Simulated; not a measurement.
# MoCl+ (septet): PBE, BLYP, r2SCAN, B97M-V, PBE0, B3LYP, wB97M-V, B2PLYP over vertical gaps between states, def2-QZVPP

Aim: run MoCl+ (septet) with these functionals over vertical gaps between states, and hold them against the top wave-function level at the same points.

The runs use an electronic-structure code, Gaussian basis; def2-QZVPP, all electrons in the functionals, frozen cores in the correlation of double hybrids and RPA.

Plan: PBE, BLYP, r2SCAN, B97M-V, PBE0, B3LYP, wB97M-V, B2PLYP, at charge 1, septet; charge 1, quintet; charge 1, nonet.

## (1) The system

The geometry is a PBE0/def2-TZVP stationary point (not a proven minimum). No spin-orbit coupling is included. Elements past krypton take def2 core potentials.

2 atoms, charge 1, spin multiplicity 7.

Atoms are counted from 1 here; the program's logs count them from 0.

Bond lengths: Mo1–Cl2 2.637 Å.

No dispersion term is added; B97M-V, wB97M-V hold VV10 nonlocal correlation. B3LYP takes the VWN-RPA correlation.

The geometry shown and the zero of energy belong to the point charge 1, septet. The yardstick, UCCSD(T), and other wave-function levels (R restricted, U unrestricted, valence and pair active spaces) come from earlier runs.

## (2) PBE, charge 1, septet

File in.yaml:

```yaml
crystal:
  periodic: [false, false, false]
  atoms:
    - {symbol: Mo, position_ang: [0.000000, 0.000000, 0.000000]}
    - {symbol: Cl, position_ang: [0.000000, 0.000000, 2.637200]}
basis:
  gaussian: {orbitals: "def2-QZVPP.json"}
total_charge: 1
magnetization: {spin_polarized: true, initial_magnetization: 6}
hamiltonian: {xc: {name: PBE}}
output: {orbitals: {seedname: orbitals}}
```

Started as:

```console
dft run in.yaml --threads 2 --pin off --events-out ev --progress --plain --max-ram 24576MiB --backend cuda --devices 0, --max-vram 18GiB
```

Output:

```text
Functional definition: PBE
  name "PBE"
  cite "Perdew, Burke & Ernzerhof, Phys. Rev. Lett. 77, 3865 (1996) doi:10.1103/PhysRevLett.77.3865"
  parent pbe
  parameter kappa = 0.804
  parameter beta = 0.06672455060314922
  exchange = pbe_x(kappa = kappa, mu = beta*pi^2/3)
  correlation = pbe_c(beta = beta)
714 factors; their error is unknown
mean field evaluation 1: about -14358.7233 eV, gradient 3.3e1 eV
mean field evaluation 2: about -14352.3640 eV, gradient 4.8e1 eV
mean field evaluation 4: about -14363.5270 eV, gradient 3.7e0 eV
mean field evaluation 8: about -14363.5811 eV, gradient 6.2e-2 eV
mean field evaluation 16: about -14363.2808 eV, gradient 7.8e0 eV
mean field evaluation 32: about -14362.7731 eV, gradient 1.7e-2 eV
mean field evaluation 64: about -14361.9566 eV, gradient 1.5e0 eV
mean field evaluation 96: about -14362.4558 eV, gradient 2.3e0 eV
mean field -14363.58113532 eV, -527.8518707379 hartree, gradient 1.2e-5 eV, S^2 12.007236; 10 other end points of the search recorded, 0 dependent functions left out
reference -14363.58117897 eV, -527.8518723421 hartree; 18, 12 occupied and 133, 139 virtual orbitals, 714 factors
Total energy: -14363.58117897 eV, -527.8518723421 hartree
```

It took 17 s on 1 × H100 (card shared with other runs) with 2 threads of AMD EPYC 7R13, shared host; peak host memory 0.8 GiB.

From the report: ⟨S²⟩ of the determinant 12.007 (pure septet: 12.00).

## (3) PBE, charge 1, quintet

Edit in.yaml of step 2 so:

```diff
@@ -8,3 +8,3 @@
 total_charge: 1
-magnetization: {spin_polarized: true, initial_magnetization: 6}
+magnetization: {spin_polarized: true, initial_magnetization: 4}
 hamiltonian: {xc: {name: PBE}}
```

Launched as before.

Output (excerpt; [...] marks lines left out):

```text
Functional definition: PBE
  name "PBE"
  cite "Perdew, Burke & Ernzerhof, Phys. Rev. Lett. 77, 3865 (1996) doi:10.1103/PhysRevLett.77.3865"
  parent pbe
[...]
714 factors; their error is unknown
[...]
mean field -14365.12604795 eV, -527.9086452301 hartree, gradient 9.0e-6 eV, S^2 6.191655; 15 other end points of the search recorded, 0 dependent functions left out
reference -14365.12609040 eV, -527.9086467902 hartree; 17, 13 occupied and 134, 138 virtual orbitals, 714 factors
Total energy: -14365.12609040 eV, -527.9086467902 hartree
```

It took 36 s on 1 × H100 (card shared with other runs) with 2 threads of AMD EPYC 7R13, shared host; peak host memory 0.82 GiB.

From the report: ⟨S²⟩ of the determinant 6.192 (pure quintet: 6.00).

From charge 1, septet: -1.545 eV.

## (4) PBE, charge 1, nonet

Edit in.yaml of step 3 so:

```diff
@@ -8,3 +8,3 @@
 total_charge: 1
-magnetization: {spin_polarized: true, initial_magnetization: 4}
+magnetization: {spin_polarized: true, initial_magnetization: 8}
 hamiltonian: {xc: {name: PBE}}
```

Launched as before.

Output:

```text
Functional definition: PBE
  name "PBE"
  cite "Perdew, Burke & Ernzerhof, Phys. Rev. Lett. 77, 3865 (1996) doi:10.1103/PhysRevLett.77.3865"
  parent pbe
  parameter kappa = 0.804
  parameter beta = 0.06672455060314922
  exchange = pbe_x(kappa = kappa, mu = beta*pi^2/3)
  correlation = pbe_c(beta = beta)
714 factors; their error is unknown
mean field evaluation 1: about -14349.6615 eV, gradient 3.8e1 eV
mean field evaluation 2: about -14242.2496 eV, gradient 1.1e2 eV
mean field evaluation 4: about -14356.2432 eV, gradient 1.1e1 eV
mean field evaluation 8: about -14356.8175 eV, gradient 9.2e-2 eV
mean field evaluation 16: about -14356.8175 eV, gradient 2.0e-5 eV
mean field evaluation 32: about -14356.6533 eV, gradient 2.2e0 eV
mean field -14356.81754283 eV, -527.6033132986 hartree, gradient 3.5e-6 eV, S^2 20.003264; 4 other end points of the search recorded, 0 dependent functions left out
reference -14356.81759560 eV, -527.6033152379 hartree; 19, 11 occupied and 132, 140 virtual orbitals, 714 factors
Total energy: -14356.81759560 eV, -527.6033152379 hartree
```

Wall time 7.5 s (1 × H100 (card shared with other runs) with 2 threads of AMD EPYC 7R13, shared host); peak host memory 0.81 GiB.

From the report: ⟨S²⟩ of the determinant 20.003 (pure nonet: 20.00).

From charge 1, septet: +6.764 eV.

## (5) BLYP, charge 1, septet

Edit in.yaml of step 4 so:

```diff
@@ -8,4 +8,3 @@
 total_charge: 1
-magnetization: {spin_polarized: true, initial_magnetization: 8}
-hamiltonian: {xc: {name: PBE}}
-output: {orbitals: {seedname: orbitals}}
+magnetization: {spin_polarized: true, initial_magnetization: 6}
+hamiltonian: {xc: {name: BLYP}}
```

Launched as before.

Output (excerpt; [...] marks lines left out):

```text
Functional definition: BLYP
  name "BLYP"
  cite "Becke, Phys. Rev. A 38, 3098 (1988) doi:10.1103/PhysRevA.38.3098"
  cite "Lee, Yang & Parr, Phys. Rev. B 37, 785 (1988) doi:10.1103/PhysRevB.37.785"
[...]
714 factors; their error is unknown
[...]
mean field -14367.39395216 eV, -527.9919891724 hartree, gradient 1.8e-5 eV, S^2 12.004493; 11 other end points of the search recorded, 0 dependent functions left out
reference -14367.39422964 eV, -527.9919993696 hartree; 18, 12 occupied and 133, 139 virtual orbitals, 714 factors
Total energy: -14367.39422964 eV, -527.9919993696 hartree
```

It took 14 s on 1 × H100 (card shared with other runs) with 2 threads of AMD EPYC 7R13, shared host; peak host memory 0.81 GiB.

From the report: ⟨S²⟩ of the determinant 12.004 (pure septet: 12.00).

## (6) BLYP, charge 1, quintet

Edit in.yaml of step 5 so:

```diff
@@ -8,3 +8,3 @@
 total_charge: 1
-magnetization: {spin_polarized: true, initial_magnetization: 6}
+magnetization: {spin_polarized: true, initial_magnetization: 4}
 hamiltonian: {xc: {name: BLYP}}
```

The command is unchanged.

Output (excerpt; [...] marks lines left out):

```text
Functional definition: BLYP
  name "BLYP"
  cite "Becke, Phys. Rev. A 38, 3098 (1988) doi:10.1103/PhysRevA.38.3098"
  cite "Lee, Yang & Parr, Phys. Rev. B 37, 785 (1988) doi:10.1103/PhysRevB.37.785"
[...]
714 factors; their error is unknown
[...]
mean field -14369.08339051 eV, -528.0540748868 hartree, gradient 1.8e-6 eV, S^2 6.120353; 13 other end points of the search recorded, 0 dependent functions left out
reference -14369.08366655 eV, -528.0540850309 hartree; 17, 13 occupied and 134, 138 virtual orbitals, 714 factors
Total energy: -14369.08366655 eV, -528.0540850309 hartree
```

Wall time 35 s (1 × H100 (card shared with other runs) with 2 threads of AMD EPYC 7R13, shared host); peak host memory 0.82 GiB.

From the report: ⟨S²⟩ of the determinant 6.120 (pure quintet: 6.00).

From charge 1, septet: -1.689 eV.

## (7) BLYP, charge 1, nonet

Edit in.yaml of step 6 so:

```diff
@@ -8,3 +8,3 @@
 total_charge: 1
-magnetization: {spin_polarized: true, initial_magnetization: 4}
+magnetization: {spin_polarized: true, initial_magnetization: 8}
 hamiltonian: {xc: {name: BLYP}}
```

Launched as before.

Output:

```text
Functional definition: BLYP
  name "BLYP"
  cite "Becke, Phys. Rev. A 38, 3098 (1988) doi:10.1103/PhysRevA.38.3098"
  cite "Lee, Yang & Parr, Phys. Rev. B 37, 785 (1988) doi:10.1103/PhysRevB.37.785"
  parameter beta = 0.0042
  parameter a = 0.04918
  parameter b = 0.132
  parameter c = 0.2533
  parameter d = 0.349
  exchange = b88_x(beta = beta)
  correlation = lyp_c(a = a, b = b, c = c, d = d)
714 factors; their error is unknown
mean field evaluation 1: about -14353.3142 eV, gradient 3.8e1 eV
mean field evaluation 2: about -14241.4762 eV, gradient 1.1e2 eV
mean field evaluation 4: about -14359.6769 eV, gradient 1.2e1 eV
mean field evaluation 8: about -14360.4368 eV, gradient 1.1e-1 eV
mean field evaluation 16: about -14360.4369 eV, gradient 2.7e-5 eV
mean field evaluation 32: about -14360.1169 eV, gradient 2.4e-2 eV
mean field -14360.43689169 eV, -527.7363219158 hartree, gradient 3.2e-6 eV, S^2 20.002389; 5 other end points of the search recorded, 0 dependent functions left out
reference -14360.43718096 eV, -527.7363325463 hartree; 19, 11 occupied and 132, 140 virtual orbitals, 714 factors
Total energy: -14360.43718096 eV, -527.7363325463 hartree
```

It took 5.5 s on 1 × H100 (card shared with other runs) with 2 threads of AMD EPYC 7R13, shared host; peak host memory 0.79 GiB.

From the report: ⟨S²⟩ of the determinant 20.002 (pure nonet: 20.00).

From charge 1, septet: +6.957 eV.

## (8) r2SCAN, charge 1, septet

Edit in.yaml of step 7 so:

```diff
@@ -8,3 +8,3 @@
 total_charge: 1
-magnetization: {spin_polarized: true, initial_magnetization: 8}
-hamiltonian: {xc: {name: BLYP}}
+magnetization: {spin_polarized: true, initial_magnetization: 6}
+hamiltonian: {xc: {name: r2SCAN}}
```

Launched as before.

Output (excerpt; [...] marks lines left out):

```text
Functional definition: r2SCAN
  name "r2SCAN"
  cite "Furness, Kaplan, Ning, Perdew & Sun, J. Phys. Chem. Lett. 11, 8208 (2020) doi:10.1021/acs.jpclett.0c02405"
  cite "Furness, Kaplan, Ning, Perdew & Sun, J. Phys. Chem. Lett. 11, 9248 (2020) doi:10.1021/acs.jpclett.0c03077"
  parent r2scan
[...]
714 factors; their error is unknown
[...]
mean field -14368.60146656 eV, -528.0363645084 hartree, gradient 9.7e-6 eV, S^2 12.012500; 2 other end points of the search recorded, 0 dependent functions left out
reference -14368.60148351 eV, -528.0363651310 hartree; 18, 12 occupied and 133, 139 virtual orbitals, 714 factors
Total energy: -14368.60148351 eV, -528.0363651310 hartree
```

It took 5.5 s on 1 × H100 (card shared with other runs) with 2 threads of AMD EPYC 7R13, shared host; peak host memory 0.82 GiB.

From the report: ⟨S²⟩ of the determinant 12.013 (pure septet: 12.00).

## (9) r2SCAN, charge 1, quintet

Edit in.yaml of step 8 so:

```diff
@@ -8,3 +8,3 @@
 total_charge: 1
-magnetization: {spin_polarized: true, initial_magnetization: 6}
+magnetization: {spin_polarized: true, initial_magnetization: 4}
 hamiltonian: {xc: {name: r2SCAN}}
```

The command is unchanged.

Output (excerpt; [...] marks lines left out):

```text
Functional definition: r2SCAN
  name "r2SCAN"
  cite "Furness, Kaplan, Ning, Perdew & Sun, J. Phys. Chem. Lett. 11, 8208 (2020) doi:10.1021/acs.jpclett.0c02405"
  cite "Furness, Kaplan, Ning, Perdew & Sun, J. Phys. Chem. Lett. 11, 9248 (2020) doi:10.1021/acs.jpclett.0c03077"
  parent r2scan
[...]
714 factors; their error is unknown
[...]
mean field -14369.89239219 eV, -528.0838051502 hartree, gradient 9.1e-6 eV, S^2 6.283665; 12 other end points of the search recorded, 0 dependent functions left out
reference -14369.89240942 eV, -528.0838057833 hartree; 17, 13 occupied and 134, 138 virtual orbitals, 714 factors
Total energy: -14369.89240942 eV, -528.0838057833 hartree
```

It took 37 s on 1 × H100 (card shared with other runs) with 2 threads of AMD EPYC 7R13, shared host; peak host memory 0.85 GiB.

From the report: ⟨S²⟩ of the determinant 6.284 (pure quintet: 6.00).

From charge 1, septet: -1.291 eV.

## (10) r2SCAN, charge 1, nonet

Edit in.yaml of step 9 so:

```diff
@@ -8,3 +8,3 @@
 total_charge: 1
-magnetization: {spin_polarized: true, initial_magnetization: 4}
+magnetization: {spin_polarized: true, initial_magnetization: 8}
 hamiltonian: {xc: {name: r2SCAN}}
```

Same command.

Output (excerpt; [...] marks lines left out):

```text
Functional definition: r2SCAN
  name "r2SCAN"
  cite "Furness, Kaplan, Ning, Perdew & Sun, J. Phys. Chem. Lett. 11, 8208 (2020) doi:10.1021/acs.jpclett.0c02405"
  cite "Furness, Kaplan, Ning, Perdew & Sun, J. Phys. Chem. Lett. 11, 9248 (2020) doi:10.1021/acs.jpclett.0c03077"
  parent r2scan
[...]
714 factors; their error is unknown
[...]
mean field -14361.79631303 eV, -527.7862797287 hartree, gradient 1.5e-5 eV, S^2 20.006758; 4 other end points of the search recorded, 0 dependent functions left out
reference -14361.79633322 eV, -527.7862804706 hartree; 19, 11 occupied and 132, 140 virtual orbitals, 714 factors
Total energy: -14361.79633322 eV, -527.7862804706 hartree
```

Run time: 9 s. Hardware: 1 × H100 (card shared with other runs) with 2 threads of AMD EPYC 7R13, shared host; peak host memory 0.83 GiB.

From the report: ⟨S²⟩ of the determinant 20.007 (pure nonet: 20.00).

From charge 1, septet: +6.805 eV.

## (11) B97M-V, charge 1, septet

Edit in.yaml of step 10 so:

```diff
@@ -8,3 +8,3 @@
 total_charge: 1
-magnetization: {spin_polarized: true, initial_magnetization: 8}
-hamiltonian: {xc: {name: r2SCAN}}
+magnetization: {spin_polarized: true, initial_magnetization: 6}
+hamiltonian: {xc: {name: B97M-V}}
```

Launched as before.

Output (excerpt; [...] marks lines left out):

```text
Functional definition: B97M-V
  name "B97M-V"
  cite "Mardirossian & Head-Gordon, J. Chem. Phys. 142, 074111 (2015) doi:10.1063/1.4907719"
  cite "Becke, J. Chem. Phys. 107, 8554 (1997) doi:10.1063/1.475007"
  cite "Vydrov & Van Voorhis, J. Chem. Phys. 133, 244103 (2010) doi:10.1063/1.3521275"
  # Of w^i u^j: cxij and so on, Table III.
[...]
  gx(w, u) = cx00 + cx01*u + cx02*u^2 + (cx10 + cx11*u)*w
  gss(w, u) = css00 + css02*u^2 + css10*w + (css32*w^3 + css42*w^4)*u^2
  gos(w, u) = cos00 + cos01*u + cos03*u^3 + cos10*w + cos32*w^3*u^2
[...]
      + integral(e_c_pw_mod_opposite_spin*gos(b97_w_opposite, b97_u_opposite)) + vv10(b, c)
714 factors; their error is unknown
[...]
mean field -14365.36209453 eV, -527.9173197818 hartree, gradient 1.4e-5 eV, S^2 12.007858; 7 other end points of the search recorded, 0 dependent functions left out
reference -14365.36215073 eV, -527.9173218471 hartree; 18, 12 occupied and 133, 139 virtual orbitals, 714 factors
Total energy: -14365.36215073 eV, -527.9173218471 hartree
```

Run time: 12 s. Hardware: 1 × H100 (card shared with other runs) with 2 threads of AMD EPYC 7R13, shared host; peak host memory 0.92 GiB.

From the report: ⟨S²⟩ of the determinant 12.008 (pure septet: 12.00).

## (12) B97M-V, charge 1, quintet

Edit in.yaml of step 11 so:

```diff
@@ -8,3 +8,3 @@
 total_charge: 1
-magnetization: {spin_polarized: true, initial_magnetization: 6}
+magnetization: {spin_polarized: true, initial_magnetization: 4}
 hamiltonian: {xc: {name: B97M-V}}
```

The command is unchanged.

Output (excerpt; [...] marks lines left out):

```text
Functional definition: B97M-V
  name "B97M-V"
  cite "Mardirossian & Head-Gordon, J. Chem. Phys. 142, 074111 (2015) doi:10.1063/1.4907719"
  cite "Becke, J. Chem. Phys. 107, 8554 (1997) doi:10.1063/1.475007"
  cite "Vydrov & Van Voorhis, J. Chem. Phys. 133, 244103 (2010) doi:10.1063/1.3521275"
  # Of w^i u^j: cxij and so on, Table III.
[...]
  gx(w, u) = cx00 + cx01*u + cx02*u^2 + (cx10 + cx11*u)*w
  gss(w, u) = css00 + css02*u^2 + css10*w + (css32*w^3 + css42*w^4)*u^2
  gos(w, u) = cos00 + cos01*u + cos03*u^3 + cos10*w + cos32*w^3*u^2
[...]
      + integral(e_c_pw_mod_opposite_spin*gos(b97_w_opposite, b97_u_opposite)) + vv10(b, c)
714 factors; their error is unknown
[...]
mean field -14366.77015625 eV, -527.9690650955 hartree, gradient 6.6e-6 eV, S^2 6.189193; 19 other end points of the search recorded, 0 dependent functions left out
reference -14366.77021211 eV, -527.9690671484 hartree; 17, 13 occupied and 134, 138 virtual orbitals, 714 factors
Total energy: -14366.77021211 eV, -527.9690671484 hartree
```

Wall time 41 s (1 × H100 (card shared with other runs) with 2 threads of AMD EPYC 7R13, shared host); peak host memory 0.94 GiB.

From the report: ⟨S²⟩ of the determinant 6.189 (pure quintet: 6.00).

From charge 1, septet: -1.408 eV.

## (13) B97M-V, charge 1, nonet

Edit in.yaml of step 12 so:

```diff
@@ -8,3 +8,3 @@
 total_charge: 1
-magnetization: {spin_polarized: true, initial_magnetization: 4}
+magnetization: {spin_polarized: true, initial_magnetization: 8}
 hamiltonian: {xc: {name: B97M-V}}
```

Launched as before.

Output (excerpt; [...] marks lines left out):

```text
Functional definition: B97M-V
  name "B97M-V"
  cite "Mardirossian & Head-Gordon, J. Chem. Phys. 142, 074111 (2015) doi:10.1063/1.4907719"
  cite "Becke, J. Chem. Phys. 107, 8554 (1997) doi:10.1063/1.475007"
  cite "Vydrov & Van Voorhis, J. Chem. Phys. 133, 244103 (2010) doi:10.1063/1.3521275"
  # Of w^i u^j: cxij and so on, Table III.
[...]
  gx(w, u) = cx00 + cx01*u + cx02*u^2 + (cx10 + cx11*u)*w
  gss(w, u) = css00 + css02*u^2 + css10*w + (css32*w^3 + css42*w^4)*u^2
  gos(w, u) = cos00 + cos01*u + cos03*u^3 + cos10*w + cos32*w^3*u^2
[...]
      + integral(e_c_pw_mod_opposite_spin*gos(b97_w_opposite, b97_u_opposite)) + vv10(b, c)
714 factors; their error is unknown
[...]
mean field -14358.26963442 eV, -527.6566766802 hartree, gradient 7.9e-6 eV, S^2 20.004479; 5 other end points of the search recorded, 0 dependent functions left out
reference -14358.26970729 eV, -527.6566793580 hartree; 19, 11 occupied and 132, 140 virtual orbitals, 714 factors
Total energy: -14358.26970729 eV, -527.6566793580 hartree
```

Run time: 19 s. Hardware: 1 × H100 (card shared with other runs) with 2 threads of AMD EPYC 7R13, shared host; peak host memory 0.93 GiB.

From the report: ⟨S²⟩ of the determinant 20.004 (pure nonet: 20.00).

From charge 1, septet: +7.092 eV.

## (14) PBE0, charge 1, septet

Edit in.yaml of step 13 so:

```diff
@@ -8,3 +8,4 @@
 total_charge: 1
-magnetization: {spin_polarized: true, initial_magnetization: 8}
-hamiltonian: {xc: {name: B97M-V}}
+magnetization: {spin_polarized: true, initial_magnetization: 6}
+hamiltonian: {xc: {name: PBE0}}
+output: {orbitals: {seedname: orbitals}}
```

The command is unchanged.

Output:

```text
Functional definition: PBE0
  name "PBE0"
  cite "Adamo & Barone, J. Chem. Phys. 110, 6158 (1999) doi:10.1063/1.478522"
  cite "Perdew, Burke & Ernzerhof, Phys. Rev. Lett. 77, 3865 (1996) doi:10.1103/PhysRevLett.77.3865"
  parent pbe
  parameter a = 0.25
  parameter kappa = 0.804
  parameter beta = 0.06672455060314922
  exchange = (1 - a)*pbe_x(kappa = kappa, mu = beta*pi^2/3) + a*exact_x
  correlation = pbe_c(beta = beta)
812 factors; their error is unknown
mean field evaluation 1: about -14360.7170 eV, gradient 2.9e1 eV
mean field evaluation 2: about -14361.1908 eV, gradient 2.7e1 eV
mean field evaluation 4: about -14364.1373 eV, gradient 1.3e0 eV
mean field evaluation 8: about -14364.1840 eV, gradient 1.3e-1 eV
mean field evaluation 16: about -14364.1840 eV, gradient 6.8e-5 eV
mean field -14364.18400230 eV, -527.8740256910 hartree, gradient 3.2e-5 eV, S^2 12.007907; 1 other end points of the search recorded, 0 dependent functions left out
reference -14364.18403464 eV, -527.8740268794 hartree; 18, 12 occupied and 133, 139 virtual orbitals, 812 factors
Total energy: -14364.18403464 eV, -527.8740268794 hartree
```

Wall time 2.9 s (1 × H100 (card shared with other runs) with 2 threads of AMD EPYC 7R13, shared host); peak host memory 0.81 GiB.

From the report: ⟨S²⟩ of the determinant 12.008 (pure septet: 12.00).

## (15) PBE0, charge 1, quintet

Edit in.yaml of step 14 so:

```diff
@@ -8,3 +8,3 @@
 total_charge: 1
-magnetization: {spin_polarized: true, initial_magnetization: 6}
+magnetization: {spin_polarized: true, initial_magnetization: 4}
 hamiltonian: {xc: {name: PBE0}}
```

Launched as before.

Output:

```text
Functional definition: PBE0
  name "PBE0"
  cite "Adamo & Barone, J. Chem. Phys. 110, 6158 (1999) doi:10.1063/1.478522"
  cite "Perdew, Burke & Ernzerhof, Phys. Rev. Lett. 77, 3865 (1996) doi:10.1103/PhysRevLett.77.3865"
  parent pbe
  parameter a = 0.25
  parameter kappa = 0.804
  parameter beta = 0.06672455060314922
  exchange = (1 - a)*pbe_x(kappa = kappa, mu = beta*pi^2/3) + a*exact_x
  correlation = pbe_c(beta = beta)
812 factors; their error is unknown
mean field evaluation 1: about -14360.5804 eV, gradient 3.0e1 eV
mean field evaluation 2: about -14239.4960 eV, gradient 1.2e2 eV
mean field evaluation 4: about -14365.1564 eV, gradient 5.4e0 eV
mean field evaluation 8: about -14365.3425 eV, gradient 3.3e-1 eV
mean field evaluation 16: about -14365.3836 eV, gradient 1.4e-3 eV
mean field evaluation 32: about -14365.2394 eV, gradient 3.8e0 eV
mean field -14365.38363829 eV, -527.9181115005 hartree, gradient 8.4e-6 eV, S^2 6.097781; 2 other end points of the search recorded, 0 dependent functions left out
reference -14365.38366730 eV, -527.9181125666 hartree; 17, 13 occupied and 134, 138 virtual orbitals, 812 factors
Total energy: -14365.38366730 eV, -527.9181125666 hartree
```

It took 9 s on 1 × H100 (card shared with other runs) with 2 threads of AMD EPYC 7R13, shared host; peak host memory 0.83 GiB.

From the report: ⟨S²⟩ of the determinant 6.098 (pure quintet: 6.00).

From charge 1, septet: -1.200 eV.

[end of part 1 of 2]
